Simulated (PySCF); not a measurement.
# From one method to the next for IrH3

Aim: see what other levels and later steps give for IrH3.

The runs use PySCF 2.14.0; each script names its method and basis.

1 further run of the same task is left out (for a known fault of the program).

## Step 1: The system as given

IrH3: 4 atoms, charge 0, spin multiplicity 1.

Bond lengths: Ir1–H2 1.532 Å, Ir1–H3 1.532 Å, Ir1–H4 1.532 Å. Angles: H2–Ir1–H3 89.5°, H2–Ir1–H4 89.5°, H3–Ir1–H4 89.5°.

## Step 2: Base script

Contents of input.py:

```python
from pyscf import gto, scf, mp

mol = gto.M(
    atom='Ir 0 0 -0.0138; H 1.2454 0 0.8784; H -0.6227 1.0785 0.8784; H -0.6227 -1.0785 0.8784',
    basis='def2-svp',
    ecp={'Ir': 'def2-svp'},
    charge=0,
    spin=0,
    symmetry=True,
    verbose=4,
)
mf = scf.RHF(mol)
mf.level_shift = 0.3
mf.kernel()
mp.MP2(mf).kernel()
mf.dip_moment()
print('orbital energies (hartree):', mf.mo_energy[..., max(0, mol.nelec[1]-3):mol.nelec[0]+3].round(4))
```

On the command line:

```
$ OMP_NUM_THREADS=1 python input.py
```

The program printed:

```text
PySCF version 2.14.0

[INPUT] verbose = 4
[INPUT] num. atoms = 4
[INPUT] num. electrons = 20
[INPUT] charge = 0
[INPUT] spin (= nelec alpha-beta = 2S) = 0
[INPUT] symmetry True subgroup None
[INPUT] Mole.unit = angstrom
[INPUT] Symbol           X                Y                Z      unit          X                Y                Z       unit  Magmom
[INPUT]  1 Ir     0.000000000000   0.000000000000  -0.013800000000 AA    0.000000000000   0.000000000000  -0.026078220519 Bohr   0.0
[INPUT]  2 H      1.245400000000   0.000000000000   0.878400000000 AA    2.353464915533   0.000000000000   1.659935427818 Bohr   0.0
[INPUT]  3 H     -0.622700000000   1.078500000000   0.878400000000 AA   -1.176732457767   2.038069625343   1.659935427818 Bohr   0.0
[INPUT]  4 H     -0.622700000000  -1.078500000000   0.878400000000 AA   -1.176732457767  -2.038069625343   1.659935427818 Bohr   0.0

nuclear repulsion = 18.3523785053645
point group symmetry = Cs
symmetry origin: [0.         0.         0.03714729]
symmetry axis x: [1. 0. 0.]
symmetry axis y: [ 0.00000000e+00 -1.16573418e-14  1.00000000e+00]
symmetry axis z: [ 0.00000000e+00 -1.00000000e+00 -1.18456568e-14]
num. orbitals of irrep A' = 31
num. orbitals of irrep A" = 16
number of shells = 21
number of NR pGTOs = 78
number of NR cGTOs = 47
basis = def2-svp
ecp = {'Ir': 'def2-svp'}

******** <class 'pyscf.scf.hf_symm.SymAdaptedRHF'> ********
method = SymAdaptedRHF
initial guess = minao
damping factor = 0
level_shift factor = 0.3
DIIS = <class 'pyscf.scf.diis.CDIIS'>
diis_start_cycle = 1
diis_space = 8
diis_damp = 0
SCF conv_tol = 1e-09
SCF conv_tol_grad = None
SCF max_cycles = 50
direct_scf = True
direct_scf_tol = 1e-13
Freeze 0 electrons in irreps []
    20 free electrons in irreps A' A"
Set gradient conv threshold to 3.16228e-05
Initial guess from minao.
init E= -92.6713412248741
HOMO (A') = -0.596334922776877  LUMO (A') = -0.153730600952251  gap/eV = 12.04388
cycle= 1 E= -104.812590369432  delta_E= -12.1  |g|= 1.15  |ddm|= 8.05
HOMO (A') = -0.104308348283087  LUMO (A') = 0.398436964448201  gap/eV = 13.68040
cycle= 2 E= -105.037011511724  delta_E= -0.224  |g|= 0.661  |ddm|= 1.28
HOMO (A') = -0.354095773854747  LUMO (A') = 0.344616196628316  gap/eV = 19.01292
cycle= 3 E= -105.115980693578  delta_E= -0.079  |g|= 0.169  |ddm|= 0.56
HOMO (A") = -0.375213737429186  LUMO (A') = 0.339038779761749  gap/eV = 19.43580
cycle= 4 E= -105.129012136385  delta_E= -0.013  |g|= 0.0714  |ddm|= 0.232
HOMO (A") = -0.385509917266835  LUMO (A') = 0.334802111779855  gap/eV = 19.60069
cycle= 5 E= -105.134258101985  delta_E= -0.00525  |g|= 0.0333  |ddm|= 0.168
HOMO (A") = -0.389265371042769  LUMO (A') = 0.33550232654078  gap/eV = 19.72193
cycle= 6 E= -105.1355692835  delta_E= -0.00131  |g|= 0.016  |ddm|= 0.0777
HOMO (A") = -0.393506082824845  LUMO (A') = 0.334557926561112  gap/eV = 19.81163
cycle= 7 E= -105.135970198287  delta_E= -0.000401  |g|= 0.00721  |ddm|= 0.0474
HOMO (A') = -0.393916002436966  LUMO (A') = 0.334661740901125  gap/eV = 19.82561
cycle= 8 E= -105.136054097293  delta_E= -8.39e-05  |g|= 0.00361  |ddm|= 0.0214
HOMO (A') = -0.394003791600163  LUMO (A') = 0.334785194375753  gap/eV = 19.83136
cycle= 9 E= -105.136076341156  delta_E= -2.22e-05  |g|= 0.00178  |ddm|= 0.0118
HOMO (A') = -0.393889377072161  LUMO (A') = 0.33484357390432  gap/eV = 19.82983
cycle= 10 E= -105.136081468837  delta_E= -5.13e-06  |g|= 0.00086  |ddm|= 0.00569
HOMO (A') = -0.393891164382592  LUMO (A') = 0.33485702263922  gap/eV = 19.83025
cycle= 11 E= -105.136082673669  delta_E= -1.2e-06  |g|= 0.000396  |ddm|= 0.00286
HOMO (A') = -0.393887605444914  LUMO (A') = 0.334860841968456  gap/eV = 19.83026
cycle= 12 E= -105.136082911821  delta_E= -2.38e-07  |g|= 0.000174  |ddm|= 0.00128
HOMO (A') = -0.393888589236715  LUMO (A') = 0.334860446044747  gap/eV = 19.83027
cycle= 13 E= -105.136082954443  delta_E= -4.26e-08  |g|= 7.24e-05  |ddm|= 0.000544
HOMO (A') = -0.393888201626827  LUMO (A') = 0.33486097924232  gap/eV = 19.83028
cycle= 14 E= -105.13608296123  delta_E= -6.79e-09  |g|= 2.96e-05  |ddm|= 0.000216
HOMO (A') = -0.393889844566347  LUMO (A') = 0.334860522137421  gap/eV = 19.83031
cycle= 15 E= -105.136082962257  delta_E= -1.03e-09  |g|= 1.24e-05  |ddm|= 8.52e-05
HOMO (A') = -0.393889654279766  LUMO (A') = 0.334860764997068  gap/eV = 19.83031
cycle= 16 E= -105.136082962431  delta_E= -1.74e-10  |g|= 5.48e-06  |ddm|= 3.78e-05
HOMO (A') = -0.393889011460504  LUMO (A') = 0.0348607092742359  gap/eV = 11.66687
Extra cycle  E= -105.136082962472  delta_E= -4.12e-11  |g|= 3.09e-06  |ddm|= 1.87e-05
converged SCF energy = -105.136082962472

******** <class 'pyscf.mp.mp2.RMP2'> ********
nocc = 10, nmo = 47
E(RMP2) = -105.568584511365  E_corr = -0.432501548892652
E(SCS-RMP2) = -105.537715799443  E_corr = -0.401632836970868
E_corr(same-spin) = -0.135425794269593
E_corr(oppo-spin) = -0.297075754623059
Dipole moment(X, Y, Z, Debye): -0.00005,  0.00000, -3.20737
orbital energies (hartree): [-0.3945 -0.3945 -0.3939  0.0349  0.0536  0.0536]
```

Wall time 1.6 s (1 thread of Arm Neoverse N1, shared host); peak memory 0.12 GiB.

It gives: E(SCF) = -105.136083 Eh, E(MP2) − E(SCF) = -0.43250 Eh, μ = 3.21 D (of the SCF density).

## Step 3: Olyp (RKS)

Run 1 changes functional: none (Hartree–Fock) → olyp; SCF type: RHF → RKS; step after the SCF: mp2 → analyze.

Edit input.py of step 2 so:

```diff
@@ -1,2 +1,2 @@
-from pyscf import gto, scf, mp
+from pyscf import gto, dft
 
@@ -11,6 +11,6 @@
 )
-mf = scf.RHF(mol)
+mf = dft.RKS(mol, xc='olyp')
 mf.level_shift = 0.3
 mf.kernel()
-mp.MP2(mf).kernel()
+mf.mulliken_pop()
 mf.dip_moment()
```

On the command line:

```
$ OMP_NUM_THREADS=1 python input.py
```

The program printed:

```text
[... 29 set-up lines left out, the same as in an earlier log ...]
******** <class 'pyscf.dft.rks_symm.SymAdaptedRKS'> ********
method = SymAdaptedRKS
[... 12 set-up lines left out, the same as in an earlier log ...]
XC library pyscf.dft.libxc version 7.0.0
    S. Lehtola, C. Steigemann, M. J.T. Oliveira, and M. A.L. Marques.,  SoftwareX 7, 1–5 (2018)
XC functionals = olyp
    N. C. Handy and A. J. Cohen.,  Mol. Phys. 99, 403 (2001)
    C. Lee, W. Yang, and R. G. Parr.,  Phys. Rev. B 37, 785 (1988)
    B. Miehlich, A. Savin, H. Stoll, and H. Preuss.,  Chem. Phys. Lett. 157, 200 (1989)
radial grids:
    Treutler-Ahlrichs [JCP 102, 346 (1995); DOI:10.1063/1.469408] (M4) radial grids
[... 1 set-up line left out, the same as in an earlier log ...]
becke partition: Becke, JCP 88, 2547 (1988); DOI:10.1063/1.454033
pruning grids: <function nwchem_prune>
grids dens level: 3
symmetrized grids: True
atomic radii adjust function: <function treutler_atomic_radii_adjust>
small_rho_cutoff = 0
[... 4 set-up lines left out, the same as in an earlier log ...]
tot grids = 53736
init E= -94.4369939640752
HOMO (A') = -0.608422788316347  LUMO (A') = -0.245861326772684  gap/eV = 9.86580
cycle= 1 E= -105.84391132086  delta_E= -11.4  |g|= 1.25  |ddm|= 7.69
HOMO (A') = 0.143788684492432  LUMO (A') = 0.30024937463741  gap/eV = 4.25751
cycle= 2 E= -105.595299864877  delta_E= 0.249  |g|= 1.79  |ddm|=  2.5
HOMO (A") = -0.154362968864699  LUMO (A') = 0.22721514870142  gap/eV = 10.38327
cycle= 3 E= -106.136477775488  delta_E= -0.541  |g|= 0.687  |ddm|= 0.962
HOMO (A") = -0.189683545419484  LUMO (A') = 0.22325776561293  gap/eV = 11.23671
cycle= 4 E= -106.234502836752  delta_E= -0.098  |g|= 0.226  |ddm|= 0.411
HOMO (A") = -0.190398472389342  LUMO (A') = 0.22447570754446  gap/eV = 11.28930
cycle= 5 E= -106.246881123771  delta_E= -0.0124  |g|= 0.06  |ddm|= 0.166
HOMO (A") = -0.186521860591766  LUMO (A') = 0.226431183453569  gap/eV = 11.23702
cycle= 6 E= -106.247850070156  delta_E= -0.000969  |g|= 0.0188  |ddm|= 0.0473
HOMO (A") = -0.185565738339  LUMO (A') = 0.226900836206689  gap/eV = 11.22379
cycle= 7 E= -106.247960722491  delta_E= -0.000111  |g|= 0.00903  |ddm|= 0.0152
HOMO (A") = -0.185530409478275  LUMO (A') = 0.226937291486496  gap/eV = 11.22382
cycle= 8 E= -106.247990366  delta_E= -2.96e-05  |g|= 0.00412  |ddm|= 0.00789
HOMO (A") = -0.185576185489266  LUMO (A') = 0.226938136971337  gap/eV = 11.22509
cycle= 9 E= -106.247997157191  delta_E= -6.79e-06  |g|= 0.00254  |ddm|= 0.00421
HOMO (A") = -0.18561088484621  LUMO (A') = 0.226927351544381  gap/eV = 11.22574
cycle= 10 E= -106.247999915706  delta_E= -2.76e-06  |g|= 0.00153  |ddm|= 0.00265
HOMO (A") = -0.185621363809271  LUMO (A') = 0.226925607310726  gap/eV = 11.22597
cycle= 11 E= -106.248001034901  delta_E= -1.12e-06  |g|= 0.000945  |ddm|= 0.00174
HOMO (A") = -0.185628797144567  LUMO (A') = 0.226922680353634  gap/eV = 11.22610
cycle= 12 E= -106.248001516951  delta_E= -4.82e-07  |g|= 0.000603  |ddm|= 0.00119
HOMO (A") = -0.185638057478702  LUMO (A') = 0.226918490264829  gap/eV = 11.22624
cycle= 13 E= -106.248001732926  delta_E= -2.16e-07  |g|= 0.000402  |ddm|= 0.000823
HOMO (A") = -0.185648594944033  LUMO (A') = 0.226914690806011  gap/eV = 11.22642
cycle= 14 E= -106.248001832023  delta_E= -9.91e-08  |g|= 0.000282  |ddm|= 0.000563
HOMO (A") = -0.185651629456222  LUMO (A') = 0.226913535773597  gap/eV = 11.22647
cycle= 15 E= -106.248001882101  delta_E= -5.01e-08  |g|= 0.000194  |ddm|= 0.000398
HOMO (A") = -0.185651689756816  LUMO (A') = 0.226913522876183  gap/eV = 11.22647
cycle= 16 E= -106.248001907286  delta_E= -2.52e-08  |g|= 0.000132  |ddm|= 0.000283
HOMO (A") = -0.185651643757106  LUMO (A') = 0.226913597373132  gap/eV = 11.22647
cycle= 17 E= -106.248001919993  delta_E= -1.27e-08  |g|= 9.11e-05  |ddm|= 0.000204
HOMO (A") = -0.185651533200777  LUMO (A') = 0.226913662873735  gap/eV = 11.22647
cycle= 18 E= -106.248001926244  delta_E= -6.25e-09  |g|= 6.57e-05  |ddm|= 0.000144
HOMO (A") = -0.185651548462767  LUMO (A') = 0.226913700293882  gap/eV = 11.22647
cycle= 19 E= -106.248001929476  delta_E= -3.23e-09  |g|= 4.75e-05  |ddm|= 0.000103
HOMO (A") = -0.185651558178248  LUMO (A') = 0.226913702071837  gap/eV = 11.22647
cycle= 20 E= -106.248001931152  delta_E= -1.68e-09  |g|= 3.39e-05  |ddm|= 7.41e-05
HOMO (A") = -0.185651589381272  LUMO (A') = 0.226913693805096  gap/eV = 11.22647
cycle= 21 E= -106.248001932014  delta_E= -8.62e-10  |g|= 2.45e-05  |ddm|= 5.32e-05
HOMO (A") = -0.185650458960549  LUMO (A') = -0.0730860715342549  gap/eV = 3.06303
Extra cycle  E= -106.248001932182  delta_E= -1.67e-10  |g|= 5.2e-05  |ddm|= 0.000189
converged SCF energy = -106.248001932182
 ** Mulliken pop  **
pop of  0 Ir 5s           0.05378
pop of  0 Ir 6s          -0.43008
pop of  0 Ir 7s           1.89965
pop of  0 Ir 8s           0.49855
pop of  0 Ir 9s           0.56382
pop of  0 Ir 10s          0.27141
pop of  0 Ir 5px          1.80935
pop of  0 Ir 5py          1.80935
pop of  0 Ir 5pz          1.80788
pop of  0 Ir 6px          0.19150
pop of  0 Ir 6py          0.19150
pop of  0 Ir 6pz          0.19023
pop of  0 Ir 7px          0.01583
pop of  0 Ir 7py          0.01583
pop of  0 Ir 7pz          0.01682
pop of  0 Ir 5dxy         1.34204
pop of  0 Ir 5dyz         1.13829
pop of  0 Ir 5dz^2        1.56024
pop of  0 Ir 5dxz         1.13827
pop of  0 Ir 5dx2-y2      1.34204
pop of  0 Ir 6dxy         0.34171
pop of  0 Ir 6dyz         0.26493
pop of  0 Ir 6dz^2        0.42385
pop of  0 Ir 6dxz         0.26493
pop of  0 Ir 6dx2-y2      0.34172
pop of  0 Ir 5f-3         0.00000
pop of  0 Ir 5f-2         0.00159
pop of  0 Ir 5f-1        -0.00005
pop of  0 Ir 5f+0         0.00106
pop of  0 Ir 5f+1        -0.00005
pop of  0 Ir 5f+2         0.00159
pop of  0 Ir 5f+3         0.00133
pop of  1 H 1s            0.69560
pop of  1 H 2s            0.25426
pop of  1 H 2px           0.00943
pop of  1 H 2py           0.00793
pop of  1 H 2pz           0.00981
pop of  2 H 1s            0.69561
pop of  2 H 2s            0.25425
pop of  2 H 2px           0.00830
pop of  2 H 2py           0.00905
pop of  2 H 2pz           0.00981
pop of  3 H 1s            0.69561
pop of  3 H 2s            0.25425
pop of  3 H 2px           0.00830
pop of  3 H 2py           0.00905
pop of  3 H 2pz           0.00981
 ** Mulliken atomic charges  **
charge of    0Ir =     -0.06891
charge of    1H =      0.02297
charge of    2H =      0.02297
charge of    3H =      0.02297
Dipole moment(X, Y, Z, Debye): -0.00001,  0.00000, -1.86504
orbital energies (hartree): [-0.1861 -0.1857 -0.1857 -0.0731 -0.0731 -0.0685]
```

Wall time 5.3 s (1 thread of Arm Neoverse N1, shared host); peak memory 0.21 GiB.

Result: E(SCF) = -106.248002 Eh, μ = 1.87 D.

## Step 4: Polarisability

Run 2 changes step after the SCF: mp2 → polarizability.

Edit input.py of step 2 so:

```diff
@@ -1,2 +1,3 @@
-from pyscf import gto, scf, mp
+from pyscf import gto, scf
+from pyscf.prop.polarizability import rhf as pol
 
@@ -14,3 +15,4 @@
 mf.kernel()
-mp.MP2(mf).kernel()
+print('polarizability (a.u.)')
+print(pol.Polarizability(mf).polarizability().round(4))
 mf.dip_moment()
```

On the command line:

```
$ OMP_NUM_THREADS=1 python input.py
```

The program printed:

```text
[... 47 set-up lines left out, the same as in an earlier log ...]
init E= -92.6713412248741
HOMO (A') = -0.596334922776877  LUMO (A') = -0.153730600952251  gap/eV = 12.04388
cycle= 1 E= -104.812590369432  delta_E= -12.1  |g|= 1.15  |ddm|= 8.05
HOMO (A') = -0.104308348283087  LUMO (A') = 0.398436964448201  gap/eV = 13.68040
cycle= 2 E= -105.037011511724  delta_E= -0.224  |g|= 0.661  |ddm|= 1.28
HOMO (A') = -0.354095773854747  LUMO (A') = 0.344616196628316  gap/eV = 19.01292
cycle= 3 E= -105.115980693578  delta_E= -0.079  |g|= 0.169  |ddm|= 0.56
HOMO (A") = -0.375213737429186  LUMO (A') = 0.339038779761749  gap/eV = 19.43580
cycle= 4 E= -105.129012136385  delta_E= -0.013  |g|= 0.0714  |ddm|= 0.232
HOMO (A") = -0.385509917266835  LUMO (A') = 0.334802111779855  gap/eV = 19.60069
cycle= 5 E= -105.134258101985  delta_E= -0.00525  |g|= 0.0333  |ddm|= 0.168
HOMO (A") = -0.389265371042769  LUMO (A') = 0.33550232654078  gap/eV = 19.72193
cycle= 6 E= -105.1355692835  delta_E= -0.00131  |g|= 0.016  |ddm|= 0.0777
HOMO (A") = -0.393506082824845  LUMO (A') = 0.334557926561112  gap/eV = 19.81163
cycle= 7 E= -105.135970198287  delta_E= -0.000401  |g|= 0.00721  |ddm|= 0.0474
HOMO (A') = -0.393916002436966  LUMO (A') = 0.334661740901125  gap/eV = 19.82561
cycle= 8 E= -105.136054097293  delta_E= -8.39e-05  |g|= 0.00361  |ddm|= 0.0214
HOMO (A') = -0.394003791600163  LUMO (A') = 0.334785194375753  gap/eV = 19.83136
cycle= 9 E= -105.136076341156  delta_E= -2.22e-05  |g|= 0.00178  |ddm|= 0.0118
HOMO (A') = -0.393889377072161  LUMO (A') = 0.33484357390432  gap/eV = 19.82983
cycle= 10 E= -105.136081468837  delta_E= -5.13e-06  |g|= 0.00086  |ddm|= 0.00569
HOMO (A') = -0.393891164382592  LUMO (A') = 0.33485702263922  gap/eV = 19.83025
cycle= 11 E= -105.136082673669  delta_E= -1.2e-06  |g|= 0.000396  |ddm|= 0.00286
HOMO (A') = -0.393887605444914  LUMO (A') = 0.334860841968456  gap/eV = 19.83026
cycle= 12 E= -105.136082911821  delta_E= -2.38e-07  |g|= 0.000174  |ddm|= 0.00128
HOMO (A') = -0.393888589236715  LUMO (A') = 0.334860446044747  gap/eV = 19.83027
cycle= 13 E= -105.136082954443  delta_E= -4.26e-08  |g|= 7.24e-05  |ddm|= 0.000544
HOMO (A') = -0.393888201626827  LUMO (A') = 0.33486097924232  gap/eV = 19.83028
cycle= 14 E= -105.13608296123  delta_E= -6.79e-09  |g|= 2.96e-05  |ddm|= 0.000216
HOMO (A') = -0.393889844566347  LUMO (A') = 0.334860522137421  gap/eV = 19.83031
cycle= 15 E= -105.136082962257  delta_E= -1.03e-09  |g|= 1.24e-05  |ddm|= 8.52e-05
HOMO (A') = -0.393889654279766  LUMO (A') = 0.334860764997068  gap/eV = 19.83031
cycle= 16 E= -105.136082962431  delta_E= -1.74e-10  |g|= 5.48e-06  |ddm|= 3.78e-05
HOMO (A') = -0.393889011460504  LUMO (A') = 0.0348607092742359  gap/eV = 11.66687
Extra cycle  E= -105.136082962472  delta_E= -4.12e-11  |g|= 3.09e-06  |ddm|= 1.87e-05
converged SCF energy = -105.136082962472
polarizability (a.u.)
Isotropic polarizability 33.3057581007
Polarizability anisotropy 3.71400506596
[[ 3.45440e+01 -0.00000e+00  4.00000e-04]
 [-0.00000e+00  3.45435e+01 -0.00000e+00]
 [ 4.00000e-04 -0.00000e+00  3.08298e+01]]
Dipole moment(X, Y, Z, Debye): -0.00005,  0.00000, -3.20737
orbital energies (hartree): [-0.3945 -0.3945 -0.3939  0.0349  0.0536  0.0536]
```

Wall time 1.6 s (1 thread of Arm Neoverse N1, shared host).

This run: E(SCF) = -105.136083 Eh (no change), μ = 3.21 D, α(xx, yy, zz) = 34.5, 34.5, 30.8 bohr³.

## Step 5: Population analysis

Run 3 changes step after the SCF: mp2 → analyze.

Edit input.py of step 2 so:

```diff
@@ -1,2 +1,2 @@
-from pyscf import gto, scf, mp
+from pyscf import gto, scf
 
@@ -14,3 +14,3 @@
 mf.kernel()
-mp.MP2(mf).kernel()
+mf.mulliken_pop()
 mf.dip_moment()
```

On the command line:

```
$ OMP_NUM_THREADS=1 python input.py
```

The program printed:

```text
[... 47 set-up lines left out, the same as in an earlier log ...]
init E= -92.6713412248741
HOMO (A') = -0.596334922776877  LUMO (A') = -0.153730600952251  gap/eV = 12.04388
cycle= 1 E= -104.812590369432  delta_E= -12.1  |g|= 1.15  |ddm|= 8.05
HOMO (A') = -0.104308348283087  LUMO (A') = 0.398436964448201  gap/eV = 13.68040
cycle= 2 E= -105.037011511724  delta_E= -0.224  |g|= 0.661  |ddm|= 1.28
HOMO (A') = -0.354095773854747  LUMO (A') = 0.344616196628316  gap/eV = 19.01292
cycle= 3 E= -105.115980693578  delta_E= -0.079  |g|= 0.169  |ddm|= 0.56
HOMO (A") = -0.375213737429186  LUMO (A') = 0.339038779761749  gap/eV = 19.43580
cycle= 4 E= -105.129012136385  delta_E= -0.013  |g|= 0.0714  |ddm|= 0.232
HOMO (A") = -0.385509917266835  LUMO (A') = 0.334802111779855  gap/eV = 19.60069
cycle= 5 E= -105.134258101985  delta_E= -0.00525  |g|= 0.0333  |ddm|= 0.168
HOMO (A") = -0.389265371042769  LUMO (A') = 0.33550232654078  gap/eV = 19.72193
cycle= 6 E= -105.1355692835  delta_E= -0.00131  |g|= 0.016  |ddm|= 0.0777
HOMO (A") = -0.393506082824845  LUMO (A') = 0.334557926561112  gap/eV = 19.81163
cycle= 7 E= -105.135970198287  delta_E= -0.000401  |g|= 0.00721  |ddm|= 0.0474
HOMO (A') = -0.393916002436966  LUMO (A') = 0.334661740901125  gap/eV = 19.82561
cycle= 8 E= -105.136054097293  delta_E= -8.39e-05  |g|= 0.00361  |ddm|= 0.0214
HOMO (A') = -0.394003791600163  LUMO (A') = 0.334785194375753  gap/eV = 19.83136
cycle= 9 E= -105.136076341156  delta_E= -2.22e-05  |g|= 0.00178  |ddm|= 0.0118
HOMO (A') = -0.393889377072161  LUMO (A') = 0.33484357390432  gap/eV = 19.82983
cycle= 10 E= -105.136081468837  delta_E= -5.13e-06  |g|= 0.00086  |ddm|= 0.00569
HOMO (A') = -0.393891164382592  LUMO (A') = 0.33485702263922  gap/eV = 19.83025
cycle= 11 E= -105.136082673669  delta_E= -1.2e-06  |g|= 0.000396  |ddm|= 0.00286
HOMO (A') = -0.393887605444914  LUMO (A') = 0.334860841968456  gap/eV = 19.83026
cycle= 12 E= -105.136082911821  delta_E= -2.38e-07  |g|= 0.000174  |ddm|= 0.00128
HOMO (A') = -0.393888589236715  LUMO (A') = 0.334860446044747  gap/eV = 19.83027
cycle= 13 E= -105.136082954443  delta_E= -4.26e-08  |g|= 7.24e-05  |ddm|= 0.000544
HOMO (A') = -0.393888201626827  LUMO (A') = 0.33486097924232  gap/eV = 19.83028
cycle= 14 E= -105.13608296123  delta_E= -6.79e-09  |g|= 2.96e-05  |ddm|= 0.000216
HOMO (A') = -0.393889844566347  LUMO (A') = 0.334860522137421  gap/eV = 19.83031
cycle= 15 E= -105.136082962257  delta_E= -1.03e-09  |g|= 1.24e-05  |ddm|= 8.52e-05
HOMO (A') = -0.393889654279766  LUMO (A') = 0.334860764997068  gap/eV = 19.83031
cycle= 16 E= -105.136082962431  delta_E= -1.74e-10  |g|= 5.48e-06  |ddm|= 3.78e-05
HOMO (A') = -0.393889011460504  LUMO (A') = 0.0348607092742359  gap/eV = 11.66687
Extra cycle  E= -105.136082962472  delta_E= -4.12e-11  |g|= 3.09e-06  |ddm|= 1.87e-05
converged SCF energy = -105.136082962472
 ** Mulliken pop  **
pop of  0 Ir 5s           0.05179
pop of  0 Ir 6s          -0.41402
pop of  0 Ir 7s           1.80057
pop of  0 Ir 8s           0.57768
pop of  0 Ir 9s           0.46251
pop of  0 Ir 10s          0.14867
pop of  0 Ir 5px          1.78994
pop of  0 Ir 5py          1.78994
pop of  0 Ir 5pz          1.78798
pop of  0 Ir 6px          0.21856
pop of  0 Ir 6py          0.21856
pop of  0 Ir 6pz          0.21507
pop of  0 Ir 7px          0.03243
pop of  0 Ir 7py          0.03242
pop of  0 Ir 7pz          0.01099
pop of  0 Ir 5dxy         1.33747
pop of  0 Ir 5dyz         1.09307
pop of  0 Ir 5dz^2        1.62451
pop of  0 Ir 5dxz         1.09304
pop of  0 Ir 5dx2-y2      1.33747
pop of  0 Ir 6dxy         0.30099
pop of  0 Ir 6dyz         0.24412
pop of  0 Ir 6dz^2        0.36403
pop of  0 Ir 6dxz         0.24412
pop of  0 Ir 6dx2-y2      0.30100
pop of  0 Ir 5f-3         0.00000
pop of  0 Ir 5f-2         0.00343
pop of  0 Ir 5f-1         0.00013
pop of  0 Ir 5f+0         0.00274
pop of  0 Ir 5f+1         0.00013
pop of  0 Ir 5f+2         0.00343
pop of  0 Ir 5f+3         0.00322
pop of  1 H 1s            0.70502
pop of  1 H 2s            0.37939
pop of  1 H 2px           0.00951
pop of  1 H 2py           0.00499
pop of  1 H 2pz           0.00909
pop of  2 H 1s            0.70503
pop of  2 H 2s            0.37937
pop of  2 H 2px           0.00612
pop of  2 H 2py           0.00838
pop of  2 H 2pz           0.00909
pop of  3 H 1s            0.70503
pop of  3 H 2s            0.37937
pop of  3 H 2px           0.00612
pop of  3 H 2py           0.00838
pop of  3 H 2pz           0.00909
 ** Mulliken atomic charges  **
charge of    0Ir =      0.32397
charge of    1H =     -0.10799
charge of    2H =     -0.10799
charge of    3H =     -0.10799
Dipole moment(X, Y, Z, Debye): -0.00005,  0.00000, -3.20737
orbital energies (hartree): [-0.3945 -0.3945 -0.3939  0.0349  0.0536  0.0536]
```

It took 1.3 s on 1 thread of Arm Neoverse N1, shared host.

This run: E(SCF) = -105.136083 Eh (no change), μ = 3.21 D.

## Step 6: Side by side

```csv
run,E(SCF) (hartree),from base (eV),cycles,gap (eV),SCF dipole (D),after the SCF
base,-105.136083,0,16,11.67,3.21,MP2 correlation -11.769 eV
olyp (RKS),-106.248002,not comparable,21,3.06,1.87,n/a
polarisability,-105.136083,0.0000,16,11.67,3.21,n/a
population analysis,-105.136083,0.0000,16,11.67,3.21,n/a
```

Wall time on 1 thread of Arm Neoverse N1, shared host, start-up included: base 1.6 s; olyp (RKS) 5.3 s; polarisability 1.6 s; population analysis 1.3 s.

Total energies of different functionals can't be compared with each other; differences within one functional can. The dearest run is “olyp (RKS)”, at 5.3 s against 1.6 s.
